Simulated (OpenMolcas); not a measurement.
# Os⁴⁺ among point charges: CASSCF and CASPT2 levels and susceptibility, part 2 of 2

Aim: the splitting of the states of Os⁴⁺ in the field of 6 point charges, its lowest levels with spin-orbit coupling and its magnetic susceptibility.

OpenMolcas 26.06; ANO-RCC-VDZP, DKH2, active space 4 electrons in 5 orbitals (5d), orbitals: per spin and parity. Surroundings: 6 point charges of -1.5 e arranged as a tetragonal octahedron (D4h), 1.93 Å from the ion, with the axial distance 2.104 Å. The steps go on from the part before.

## Step 7: CASPT2: IPEA 0.25, imaginary shift 0.1 (closed shells correlated: 5s 5p)

File a.inp:

```
>>> COPY JOB001 $Project.JobIph
&CASPT2
Multistate=5 1 2 3 4 5
NoMult
Frozen=14 16
IPEA=0.25
Imaginary=0.1
MaxIter=60
WThr=0.0 0.3 0.05
PrWF=0.5
NoMix
>>> COPY JOB002 $Project.JobIph
&CASPT2
Multistate=45 1 2 3 4 5 6 7 8 9 10 11 12 13 14 15 16 17 18 19 20 21 22
23 24 25 26 27 28 29 30 31 32 33 34 35 36 37 38 39 40 41 42 43 44 45
NoMult
Frozen=14 16
IPEA=0.25
Imaginary=0.1
MaxIter=60
WThr=0.0 0.3 0.05
PrWF=0.5
NoMix
>>> COPY JOB003 $Project.JobIph
&CASPT2
Multistate=50 1 2 3 4 5 6 7 8 9 10 11 12 13 14 15 16 17 18 19 20 21 22
23 24 25 26 27 28 29 30 31 32 33 34 35 36 37 38 39 40 41 42 43 44 45 46
47 48 49 50
NoMult
Frozen=14 16
IPEA=0.25
Imaginary=0.1
MaxIter=60
WThr=0.0 0.3 0.05
PrWF=0.5
NoMix
```

On the command line:

```sh
$ OMP_NUM_THREADS=1 MOLCAS_MEM=1689 MOLCAS_PROJECT=a pymolcas a.inp > a.log
```

The program printed:

```text
Orbital specifications:
      -----------------------

      Symmetry species                           1   2
                                                ag  au
      Frozen orbitals                           14  16
      Inactive orbitals                          1   3
      Active orbitals                            5   0
      Secondary orbitals                        16  13
      Deleted orbitals                           0   0
      Number of basis functions                 36  32
Type of calculation                        SS-CASPT2
      Fock operator                              state-specific
      IPEA shift                                 0.25
      Real shift                                 0.00
      Imaginary shift                            0.10
      The input orbitals will be transformed to quasi-canonical
Reference energy:      -17243.9167269419
      E2 (Non-variational):      -0.1868791251
      Shift correction:          -0.0000631991
      E2 (Variational):          -0.1869423243
      Total energy:          -17244.1036692662
      Residual norm:              0.0000000547
      Reference weight:           0.96868
      Contributions to the CASPT2 correlation energy
      Active & Virtual Only:         -0.0217030875
      One Inactive Excited:          -0.0912786629
      Two Inactive Excited:          -0.0738973748
Reference energy:      -17243.8921349057
      E2 (Non-variational):      -0.1867979878
      Shift correction:          -0.0000627998
      E2 (Variational):          -0.1868607876
      Total energy:          -17244.0789956933
      Residual norm:              0.0000000486
      Reference weight:           0.96873
      Contributions to the CASPT2 correlation energy
      Active & Virtual Only:         -0.0216302263
      One Inactive Excited:          -0.0913932012
      Two Inactive Excited:          -0.0737745604
::    CASPT2 Root  1     Total energy: -17244.10366927
::    CASPT2 Root  2     Total energy: -17244.07899569
::    CASPT2 Root  3     Total energy: -17244.05723158
::    CASPT2 Root  4     Total energy: -17244.04595665
::    CASPT2 Root  5     Total energy: -17244.04595665
Orbital specifications:
      -----------------------

      Symmetry species                           1   2
                                                ag  au
      Frozen orbitals                           14  16
      Inactive orbitals                          1   3
      Active orbitals                            5   0
      Secondary orbitals                        16  13
      Deleted orbitals                           0   0
      Number of basis functions                 36  32
Type of calculation                        SS-CASPT2
      Fock operator                              state-specific
      IPEA shift                                 0.25
      Real shift                                 0.00
      Imaginary shift                            0.10
      The input orbitals will be transformed to quasi-canonical
Reference energy:      -17243.8572557585
      E2 (Non-variational):      -0.1911612474
      Shift correction:          -0.0000833813
      E2 (Variational):          -0.1912446287
      Total energy:          -17244.0485003872
      Residual norm:              0.0000007649
      Reference weight:           0.96689
      Contributions to the CASPT2 correlation energy
      Active & Virtual Only:         -0.0254344835
      One Inactive Excited:          -0.0905220383
      Two Inactive Excited:          -0.0752047255
Reference energy:      -17243.8572557576
      E2 (Non-variational):      -0.1911612526
      Shift correction:          -0.0000833814
      E2 (Variational):          -0.1912446339
      Total energy:          -17244.0485003915
      Residual norm:              0.0000007649
      Reference weight:           0.96689
      Contributions to the CASPT2 correlation energy
      Active & Virtual Only:         -0.0254344884
      One Inactive Excited:          -0.0905220387
      Two Inactive Excited:          -0.0752047255
::    CASPT2 Root  1     Total energy: -17244.04850039
::    CASPT2 Root  2     Total energy: -17244.04850039
::    CASPT2 Root  3     Total energy: -17244.03937956
::    CASPT2 Root  4     Total energy: -17244.02121261
::    CASPT2 Root  5     Total energy: -17244.02006560
::    CASPT2 Root  6     Total energy: -17244.01491785
::    CASPT2 Root  7     Total energy: -17244.01337725
::    CASPT2 Root  8     Total energy: -17244.01337727
::    CASPT2 Root  9     Total energy: -17244.00727087
::    CASPT2 Root 10     Total energy: -17244.00727086
::    CASPT2 Root 11     Total energy: -17244.00925158
::    CASPT2 Root 12     Total energy: -17244.00499661
::    CASPT2 Root 13     Total energy: -17243.99569599
::    CASPT2 Root 14     Total energy: -17243.98688075
::    CASPT2 Root 15     Total energy: -17243.97950414
::    CASPT2 Root 16     Total energy: -17243.98009363
::    CASPT2 Root 17     Total energy: -17243.98009363
::    CASPT2 Root 18     Total energy: -17243.98010996
::    CASPT2 Root 19     Total energy: -17243.97672799
::    CASPT2 Root 20     Total energy: -17243.97456340
::    CASPT2 Root 21     Total energy: -17243.97456339
::    CASPT2 Root 22     Total energy: -17243.96557235
::    CASPT2 Root 23     Total energy: -17243.96557234
::    CASPT2 Root 24     Total energy: -17243.95633992
::    CASPT2 Root 25     Total energy: -17243.95483815
::    CASPT2 Root 26     Total energy: -17243.95698980
::    CASPT2 Root 27     Total energy: -17243.95029099
::    CASPT2 Root 28     Total energy: -17243.95029099
::    CASPT2 Root 29     Total energy: -17243.94412370
::    CASPT2 Root 30     Total energy: -17243.95049506
Orbital specifications:
      -----------------------

      Symmetry species                           1   2
                                                ag  au
      Frozen orbitals                           14  16
      Inactive orbitals                          1   3
      Active orbitals                            5   0
      Secondary orbitals                        16  13
      Deleted orbitals                           0   0
      Number of basis functions                 36  32
Type of calculation                        SS-CASPT2
      Fock operator                              state-specific
      IPEA shift                                 0.25
      Real shift                                 0.00
      Imaginary shift                            0.10
      The input orbitals will be transformed to quasi-canonical
Reference energy:      -17243.8157878246
      E2 (Non-variational):      -0.1933247780
      Shift correction:          -0.0000726887
      E2 (Variational):          -0.1933974666
      Total energy:          -17244.0091852912
      Residual norm:              0.0000002912
      Reference weight:           0.96695
      Contributions to the CASPT2 correlation energy
      Active & Virtual Only:         -0.0252382883
      One Inactive Excited:          -0.0932892625
      Two Inactive Excited:          -0.0747972272
Reference energy:      -17243.8157878246
      E2 (Non-variational):      -0.1933247698
      Shift correction:          -0.0000726886
      E2 (Variational):          -0.1933974585
      Total energy:          -17244.0091852831
      Residual norm:              0.0000002912
      Reference weight:           0.96695
      Contributions to the CASPT2 correlation energy
      Active & Virtual Only:         -0.0252382810
      One Inactive Excited:          -0.0932892617
      Two Inactive Excited:          -0.0747972271
::    CASPT2 Root  1     Total energy: -17244.00918529
::    CASPT2 Root  2     Total energy: -17244.00918528
::    CASPT2 Root  3     Total energy: -17244.00809484
::    CASPT2 Root  4     Total energy: -17244.00085842
::    CASPT2 Root  5     Total energy: -17243.99860479
::    CASPT2 Root  6     Total energy: -17243.98869636
::    CASPT2 Root  7     Total energy: -17243.97969489
::    CASPT2 Root  8     Total energy: -17243.97969489
::    CASPT2 Root  9     Total energy: -17243.97550471
::    CASPT2 Root 10     Total energy: -17243.97447361
::    CASPT2 Root 11     Total energy: -17243.96691437
::    CASPT2 Root 12     Total energy: -17243.96701342
::    CASPT2 Root 13     Total energy: -17243.96701342
::    CASPT2 Root 14     Total energy: -17243.96071400
::    CASPT2 Root 15     Total energy: -17243.95588569
::    CASPT2 Root 16     Total energy: -17243.94106600
::    CASPT2 Root 17     Total energy: -17243.93605758
::    CASPT2 Root 18     Total energy: -17243.93339247
::    CASPT2 Root 19     Total energy: -17243.93339247
::    CASPT2 Root 20     Total energy: -17243.92844189
::    CASPT2 Root 21     Total energy: -17243.92105676
::    CASPT2 Root 22     Total energy: -17243.92365613
::    CASPT2 Root 23     Total energy: -17243.92365617
::    CASPT2 Root 24     Total energy: -17243.91919010
::    CASPT2 Root 25     Total energy: -17243.92459867
::    CASPT2 Root 26     Total energy: -17243.91519578
::    CASPT2 Root 27     Total energy: -17243.91519581
::    CASPT2 Root 28     Total energy: -17243.90628067
::    CASPT2 Root 29     Total energy: -17243.90190513
::    CASPT2 Root 30     Total energy: -17243.90190514
```

This run took 8.7 s in all on 1 thread of Arm Neoverse V2, shared host.

SS-CASPT2: lowest energy less the reference's lowest, -0.1869 hartree; reference weights 0.953 to 0.969.

Spin-free states, with their symmetry labels:

| state | degeneracy | E (cm-1) | free-ion L (%) |
| --- | --- | --- | --- |
| 5B1 | 1 | 0 | D (100) |
| 5A1 | 1 | 5415 | D (100) |
| 5B2 | 1 | 10192 | D (100) |
| 3E | 2 | 12108 | H (47) |
| 5E | 2 | 12666 | D (100) |
| 3A2 | 1 | 14110 | H (58) |
| 3B1 | 1 | 18097 | H (81) |
| 3A2 | 1 | 18349 | P (37) |
| 3A1 | 1 | 19479 | H (66) |
| 3E | 2 | 19817 | F (40) |
| 3B1 | 1 | 20722 | F (71) |
| 1E | 2 | 20737 | I (47) |
| 1A1 | 1 | 20976 | I (72) |
| 3E | 2 | 21157 | H (49) |
| 3B2 | 1 | 21656 | F (54) |
| 1B2 | 1 | 22564 | G (60) |
| 1B1 | 1 | 23059 | I (79) |
| 3A1 | 1 | 23697 | G (70) |
| 1A1 | 1 | 25234 | G (41) |
| 3B1 | 1 | 25632 | G (39) |
| 3A1 | 1 | 27118 | G (87) |
| 3E | 2 | 27122 | G (51) |
| 1E | 2 | 27209 | I (55) |
| 3A2 | 1 | 27251 | H (64) |

With spin-orbit coupling:

```tsv
E (cm-1)	Degeneracy	Label	2S+1	g
0	1	A1	5	
3190	1	A2	5	
5010	2	E	5	0.00 0.00 0.72
6620	1	B1	5	
8410	1	A1	5	
9090	2	E	5	0.00 0.00 2.21
11490	1	B2	5	
11850	1	B1	5	
14260	2	E	3	0.00 0.00 3.96
15060	1	B2	5	
15660	1	A1	3	
15760	1	A2	5	
15920	1	A1	5	
16260	2	E	5	0.00 0.00 1.59
16350	1	B2	3	
16810	1	B1	3	
17520	1	A2	5	
17930	2	E	5	0.00 0.00 2.30
18110	1	A1	5	
18700	2	E	5	0.00 0.00 4.60
20050	2	E	3	0.00 0.00 4.78
20110	1	A2	3	
20830	1	A1	3	
20910	1	B1	3
```

Powder χT (cm³ K/mol): 0.00 at 2 K, 0.00 at 5 K, 0.00 at 10 K, 0.01 at 20 K, 0.02 at 50 K, 0.03 at 100 K, 0.05 at 150 K, 0.07 at 200 K, 0.09 at 250 K, 0.10 at 300 K.

## Step 8: The methods side by side

A. CASSCF
B. SS-CASPT2, IPEA 0.25, imaginary shift 0.1 (closed shells correlated: 5s 5p)

| method | ground state | first state of that spin (cm-1) | first gap with spin-orbit (cm-1) | χT at 300 K |
| --- | --- | --- | --- | --- |
| A | 5B1 | 5A1 5397 | 2864.4 | 0.12 |
| B | 5B1 | 5A1 5415 | 3190.0 | 0.10 |

## Step 9: Outcome

The summary covers parts 1 to 2.

| quantity | value |
| --- | --- |
| method | SS-CASPT2, IPEA 0.25, imaginary shift 0.1 (closed shells correlated: 5s 5p) |
| spin-free ground state | 5B1, 1-fold in its orbital part |
| first state of the same spin within the active space | 5A1 at 5420 cm⁻¹ |
| lowest level | 1-fold A1 |
| next level | 3190.0 cm⁻¹ |
| χT at 300 K | 0.10 cm³ K/mol |
| effective moment at 300 K | 0.91 μB |

Cost by method:

| method | time of its own steps | time with the reference |
| --- | --- | --- |
| A. CASSCF | 20 s | 20 s |
| B. SS-CASPT2, IPEA 0.25, imaginary shift 0.1, +5s 5p | 8.7 s | 29 s |

Times are of one thread on a shared host.

In words: The spin-free ground state (5B1) comes to 100 % from free-ion D terms and keeps the highest spin of the shell. χT at 300 K is 0.10, against 3.01 cm³ K/mol for the spin alone, so spin-orbit coupling lowers it. An active space of the d shell alone favours high spin; real ions in strong fields can be low spin. The field of point charges can differ much from that of real complexes. With metal d orbitals alone active, the gaps between spin states are rough; where two lie within a few thousand cm-1, their order is open. This is an electrostatic model: the charges have no orbitals.
